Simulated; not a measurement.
# SrAlGeH: a line through a two-coordinate scan

How does the energy of SrAlGeH (P3m1, No. 156; 4 atoms in the cell) vary with lattice constant a (and b), at lattice constant c = 4.565 Å?

Method: DFT LDA, scalar-relativistic, plane waves, PAW.

15 further runs of the same task are left out: 15 set aside as unsound or not needed.

## 1. The structure to begin with

It takes space group P3m1 (No. 156, trigonal). The conventional cell has a = 4.190 Å, b = 4.190 Å, c = 4.755 Å, α = 90.00°, β = 90.00°, γ = 120.00°. Sr (site symmetry 3m) has 3 H at 2.46 Å as nearest neighbours. Al (site symmetry 3m) has 1 H at 1.75 Å as nearest neighbours. Around Ge (site symmetry 3m) lie 3 Al at 2.46 Å. H (site symmetry 3m) has 1 Al at 1.75 Å and 3 Sr at 2.46 Å as nearest neighbours.

Coordinates:

```cif
data_structure
_symmetry_space_group_name_H-M 'P3m1'
_symmetry_Int_Tables_number 156
_cell_length_a 4.1899
_cell_length_b 4.1899
_cell_length_c 4.7554
_cell_angle_alpha 90.000
_cell_angle_beta 90.000
_cell_angle_gamma 120.000
_cell_volume 72.30
loop_
_atom_site_label
_atom_site_type_symbol
_atom_site_symmetry_multiplicity
_atom_site_Wyckoff_symbol
_atom_site_fract_x
_atom_site_fract_y
_atom_site_fract_z
_atom_site_occupancy
Sr1 Sr 1 b 0.33333 0.66667 0.00659 1
Al1 Al 1 a 0.00000 0.00000 0.46367 1
Ge1 Ge 1 c 0.66667 0.33333 0.56260 1
H1 H 1 a 0.00000 0.00000 0.09634 1
```

It goes back to an entry of the Materials Project, which need not be the stable form.

It is the result of an earlier relaxation at this level (volume 18.07 Å³/atom; gap on the mesh: 0.54 eV).

## 2. What is varied

The energy is mapped over the lattice constants a and c of the conventional cell.

- lattice constant a (and b): 7 values from 4.064 to 4.316 Å
- lattice constant c: 7 values from 4.185 to 5.326 Å

Nothing else is relaxed (fractional coordinates fixed). Energies count from the relaxed crystal. Points are written as (first, second).

## 3. Point (4.064 Å, 4.565 Å)

The input, input.yaml:

```yaml
crystal:
  lattice:
    - [4.0642, 0.0, 0.0]
    - [-2.0321, 3.5197004461, 0.0]
    - [0.0, 0.0, 4.5651]
  atoms:
    - { symbol: Sr, position: [0.3333333333, 0.6666666667, 0.0065853268] }
    - { symbol: Al, position: [0.0, 0.0, 0.4636708828] }
    - { symbol: Ge, position: [0.6666666667, 0.3333333333, 0.562602503] }
    - { symbol: H, position: [0.0, 0.0, 0.0963392873] }
basis:
  ecutwfc: 520.0
kpoints:
  mp_grid: { grid: [9, 9, 8] }
hamiltonian:
  xc: lda
  pseudopotentials: { kind: paw }
scf:
  occupations: { method: gaussian, width: 0.05 }
output:
  forces: true
  stress: true
  eigenvalues: true
```

Run with:

```sh
$ dft run input.yaml --threads 1 --pin off --max-ram 2048MiB --backend cpu --events-out ev --progress --plain --runs-dir out
```

What it wrote, cut to the lines that bear on the results:

```text
Warning: RAYON_NUM_THREADS=1 ignored (pool sized by the plan → 1); use --threads N
[...]
Pseudopotentials: kind: paw
Pseudopotential: Sr, paw, valence charge 10, recommended cutoff 420 eV (normal), Sr.paw
Pseudopotential: Al, paw, valence charge 3, recommended cutoff 420 eV (normal), Al.paw
Pseudopotential: Ge, paw, valence charge 14, recommended cutoff 420 eV (normal), Ge.paw
Pseudopotential: H, paw, valence charge 1, recommended cutoff 420 eV (normal), H.paw
Functional definition: SPW92
[...]
Crystal: 4 atoms, lattice volume = 65.303 Å³
Basis set: ecut = 520 eV, 1787 PW (Γ)
Bands: 18, of which v1, the nominal top of the filled ones, is band 14 counted from 1 (13 counted from 0)
Symmetry: 6 space group operations
Space group: P3m1 (ITA 156), of the structure as read, at distance tolerance 4.0e-5 Å
k-points: 81 of 648 (time reversal used)
[...]
SCF iter   1: F=—  HF=-8190.716230 eV  |F-HF|=—  |Δ(HF+E_count)|=         —  Δρ=6.74e-3  dr2=1.98e-2  ethr=1.77e-3  ⟨swp⟩=7.0  Hψ=8938  notcnv=0
[...]
SCF iter   6: F=-8190.709188 eV  HF=-8190.709188 eV  |F-HF|=3.44e-8  |Δ(HF+E_count)|=   7.81e-7  Δρ=1.27e-5  dr2=9.92e-8  ethr=3.57e-10  ⟨swp⟩=4.4  Hψ=8100  notcnv=0
[...]
SCF converged after 6 iterations
Free energy (F): -8190.709188 eV
[...]
E sigma→0 (E₀):  -8190.709188 eV
Fermi energy:    9.648366 eV
[...]
--- Forces (eV/Å), atoms counted from 1 ---
  atom   1  Sr    -0.00000000    -0.00000000     0.06851988
  atom   2  Al     0.00000000     0.00000000     0.30033411
  atom   3  Ge    -0.00000000    -0.00000000     0.01696923
  atom   4  H     -0.00000000    -0.00000000    -0.38577656
[...]
--- Stress (GPa, compression-positive) ---
        8.603485       0.000000      -0.000000
        0.000000       8.603485      -0.000000
       -0.000000      -0.000000       6.654708
  P = ⅓ Tr σ = 7.9539 GPa (79.539 kbar)
--- Band table (eV; the first three rows and the last of 81) ---
  k-point 0: bands = ["-25.3235", "-14.4861", "-14.4861", "-14.4237", "-14.4237", "-14.4209", "-7.5798", "-7.3251", "-7.3251", "-1.3901", "4.5636", "7.8373", "8.3600", "8.3600", "10.8373", "12.5692", "12.5692", "13.9437"]
[...]
```

Wall time 25 s (1 thread of Arm Neoverse N1, shared host); peak memory 0.42 GiB.

That is 39 meV/atom from the zero.

## 4. The run at (4.106 Å, 4.565 Å)

Edit input.yaml of step 3 so:

```diff
@@ -2,4 +2,4 @@
   lattice:
-    - [4.0642, 0.0, 0.0]
-    - [-2.0321, 3.5197004461, 0.0]
+    - [4.1061, 0.0, 0.0]
+    - [-2.05305, 3.5559869105, 0.0]
     - [0.0, 0.0, 4.5651]
```

Run with:

```sh
$ dft run input.yaml --threads 1 --pin off --max-ram 2048MiB --backend cpu --events-out ev --progress --plain --runs-dir out
```

What it wrote, cut to the lines that bear on the results:

```text
[...]
SCF converged after 6 iterations
Free energy (F): -8190.769991 eV
[...]
E sigma→0 (E₀):  -8190.769991 eV
Fermi energy:    9.401745 eV
[...]
--- Forces (eV/Å), atoms counted from 1 ---
  atom   1  Sr     0.00000000    -0.00000000     0.05629143
  atom   2  Al     0.00000000     0.00000000     0.34291198
  atom   3  Ge     0.00000000    -0.00000000    -0.00317563
  atom   4  H     -0.00000000    -0.00000000    -0.39599826
[...]
--- Stress (GPa, compression-positive) ---
        5.843413       0.000000       0.000000
        0.000000       5.843413       0.000000
        0.000000      -0.000000       5.822953
  P = ⅓ Tr σ = 5.8366 GPa (58.366 kbar)
--- Band table (eV; the first three rows and the last of 81) ---
  k-point 0: bands = ["-25.6084", "-14.7262", "-14.7262", "-14.6655", "-14.6655", "-14.6615", "-7.8471", "-7.6133", "-7.6133", "-1.5198", "4.3603", "7.6688", "8.0937", "8.0937", "10.4738", "12.2602", "12.2602", "13.6566"]
[...]
```

It took 25 s on 1 thread of Arm Neoverse N1, shared host; peak memory 0.42 GiB.

Energy on the map's scale: 24 meV/atom.

## 5. Changed: mp_grid.grid [14, 14, 12], dr2_threshold 1.0e-11, ecutwfc left out

Edit input.yaml of step 4 so:

```diff
@@ -10,6 +10,4 @@
     - { symbol: H, position: [0.0, 0.0, 0.0963392873] }
-basis:
-  ecutwfc: 520.0
 kpoints:
-  mp_grid: { grid: [9, 9, 8] }
+  mp_grid: { grid: [14, 14, 12] }
 hamiltonian:
@@ -19,5 +17,6 @@
   occupations: { method: gaussian, width: 0.05 }
+  convergence: { dr2_threshold: 1.0e-11 }
 output:
   forces: true
+  eigenvalues: true
   stress: true
-  eigenvalues: true
```

Run with:

```sh
$ dft run input.yaml --threads 1 --pin off --max-ram 2048MiB --backend cpu --events-out ev --progress --plain --runs-dir out
```

What it wrote, cut to the lines that bear on the results:

```text
Warning: RAYON_NUM_THREADS=1 ignored (pool sized by the plan → 1); use --threads N
[...]
Pseudopotentials: kind: paw
Pseudopotential: Sr, paw, valence charge 10, recommended cutoff 420 eV (normal), Sr.paw
Pseudopotential: Al, paw, valence charge 3, recommended cutoff 420 eV (normal), Al.paw
Pseudopotential: Ge, paw, valence charge 14, recommended cutoff 420 eV (normal), Ge.paw
Pseudopotential: H, paw, valence charge 1, recommended cutoff 420 eV (normal), H.paw
Functional definition: SPW92
[...]
Crystal: 4 atoms, lattice volume = 66.656 Å³
Basis set: ecut = 420 eV, 1299 PW (Γ)
Bands: 18, of which v1, the nominal top of the filled ones, is band 14 counted from 1 (13 counted from 0)
Symmetry: 6 space group operations
Space group: P3m1 (ITA 156), of the structure as read, at distance tolerance 4.1e-5 Å
k-points: 248 of 2352 (time reversal used)
[...]
SCF iter   9: F=-8190.767034 eV  HF=-8190.767034 eV  |F-HF|=4.55e-12  |Δ(HF+E_count)|=  1.82e-11  Δρ=9.16e-8  dr2=6.35e-12  ethr=1.00e-12  ⟨swp⟩=5.9  Hψ=24008  notcnv=0
[...]
SCF converged after 9 iterations
Free energy (F): -8190.767034 eV
[...]
E sigma→0 (E₀):  -8190.767034 eV
Fermi energy:    9.384987 eV
[...]
--- Forces (eV/Å), atoms counted from 1 ---
  atom   1  Sr     0.00000000    -0.00000000     0.05584462
  atom   2  Al     0.00000000     0.00000000     0.34280156
  atom   3  Ge     0.00000000    -0.00000000    -0.00171001
  atom   4  H     -0.00000000    -0.00000000    -0.39694632
[...]
--- Stress (GPa, compression-positive) ---
        5.841065       0.000000       0.000000
        0.000000       5.841065       0.000000
        0.000000       0.000000       5.839665
  P = ⅓ Tr σ = 5.8406 GPa (58.406 kbar)
--- Band table (eV; the first three rows and the last of 248) ---
  k-point 0: bands = ["-25.6075", "-14.7213", "-14.7213", "-14.6604", "-14.6604", "-14.6563", "-7.8464", "-7.6126", "-7.6126", "-1.5201", "4.3605", "7.6690", "8.0937", "8.0937", "10.4740", "12.2604", "12.2604", "13.6570"]
[...]
```

Run time: 57 s. Hardware: 1 thread of Arm Neoverse N1, shared host; peak memory 0.56 GiB.

| run | ending | energy change | pressure (GPa) | gap (eV) | force (eV/Å) | cycles | time |
| --- | --- | --- | --- | --- | --- | --- | --- |
| step 4 | converged | 0 | 5.8 | 0.52 | 0.40 | 6 | 25 s |
| variant | converged | +0.7 meV/atom | 5.8 | 0.49 | 0.40 | 9 | 57 s |

Changing the k-point mesh, convergence setting and cutoff moves the energy by +0.7 meV/atom, and the gap on the mesh goes from 0.52 to 0.49 eV. More than one kind of setting changed, and this run alone doesn't tell their shares apart. A gap read on a mesh depends on which points the mesh holds, and a coarse mesh shifts the density too. Cost: 9 SCF cycles against 6, 57 s against 25 s.

## 6. Point (4.148 Å, 4.565 Å)

Edit input.yaml of step 4 so:

```diff
@@ -2,4 +2,4 @@
   lattice:
-    - [4.1061, 0.0, 0.0]
-    - [-2.05305, 3.5559869105, 0.0]
+    - [4.148, 0.0, 0.0]
+    - [-2.074, 3.5922733749, 0.0]
     - [0.0, 0.0, 4.5651]
```

Run with:

```sh
$ dft run input.yaml --threads 1 --pin off --max-ram 2048MiB --backend cpu --events-out ev --progress --plain --runs-dir out
```

What it wrote, cut to the lines that bear on the results:

```text
Warning: RAYON_NUM_THREADS=1 ignored (pool sized by the plan → 1); use --threads N
[...]
Pseudopotentials: kind: paw
Pseudopotential: Sr, paw, valence charge 10, recommended cutoff 420 eV (normal), Sr.paw
Pseudopotential: Al, paw, valence charge 3, recommended cutoff 420 eV (normal), Al.paw
Pseudopotential: Ge, paw, valence charge 14, recommended cutoff 420 eV (normal), Ge.paw
Pseudopotential: H, paw, valence charge 1, recommended cutoff 420 eV (normal), H.paw
Functional definition: SPW92
[...]
Crystal: 4 atoms, lattice volume = 68.023 Å³
Basis set: ecut = 520 eV, 1871 PW (Γ)
Bands: 18, of which v1, the nominal top of the filled ones, is band 14 counted from 1 (13 counted from 0)
Symmetry: 6 space group operations
Space group: P3m1 (ITA 156), of the structure as read, at distance tolerance 4.1e-5 Å
k-points: 81 of 648 (time reversal used)
[...]
SCF iter   7: F=-8190.809013 eV  HF=-8190.809013 eV  |F-HF|=5.05e-9  |Δ(HF+E_count)|=  6.91e-11  Δρ=3.41e-6  dr2=7.60e-9  ethr=3.57e-10  ⟨swp⟩=6.0  Hψ=7021  notcnv=0
[...]
SCF converged after 7 iterations
Free energy (F): -8190.809013 eV
[...]
E sigma→0 (E₀):  -8190.809013 eV
Fermi energy:    9.156402 eV
[...]
--- Forces (eV/Å), atoms counted from 1 ---
  atom   1  Sr    -0.00000000     0.00000000     0.04387086
  atom   2  Al     0.00000000    -0.00000000     0.37843143
  atom   3  Ge     0.00000000     0.00000000    -0.01824910
  atom   4  H      0.00000000     0.00000000    -0.40407190
[...]
--- Stress (GPa, compression-positive) ---
        3.348304       0.000000       0.000000
        0.000000       3.348304       0.000000
        0.000000       0.000000       5.062627
  P = ⅓ Tr σ = 3.9197 GPa (39.197 kbar)
--- Band table (eV; the first three rows and the last of 81) ---
  k-point 0: bands = ["-25.8874", "-14.9612", "-14.9612", "-14.9018", "-14.9018", "-14.8967", "-8.1095", "-7.8946", "-7.8946", "-1.6451", "4.1606", "7.5070", "7.8371", "7.8371", "10.1214", "11.9587", "11.9587", "13.3783"]
[...]
```

Wall time 27 s (1 thread of Arm Neoverse N1, shared host); peak memory 0.42 GiB.

That is 14 meV/atom from the zero.

[end of part 1 of 2]
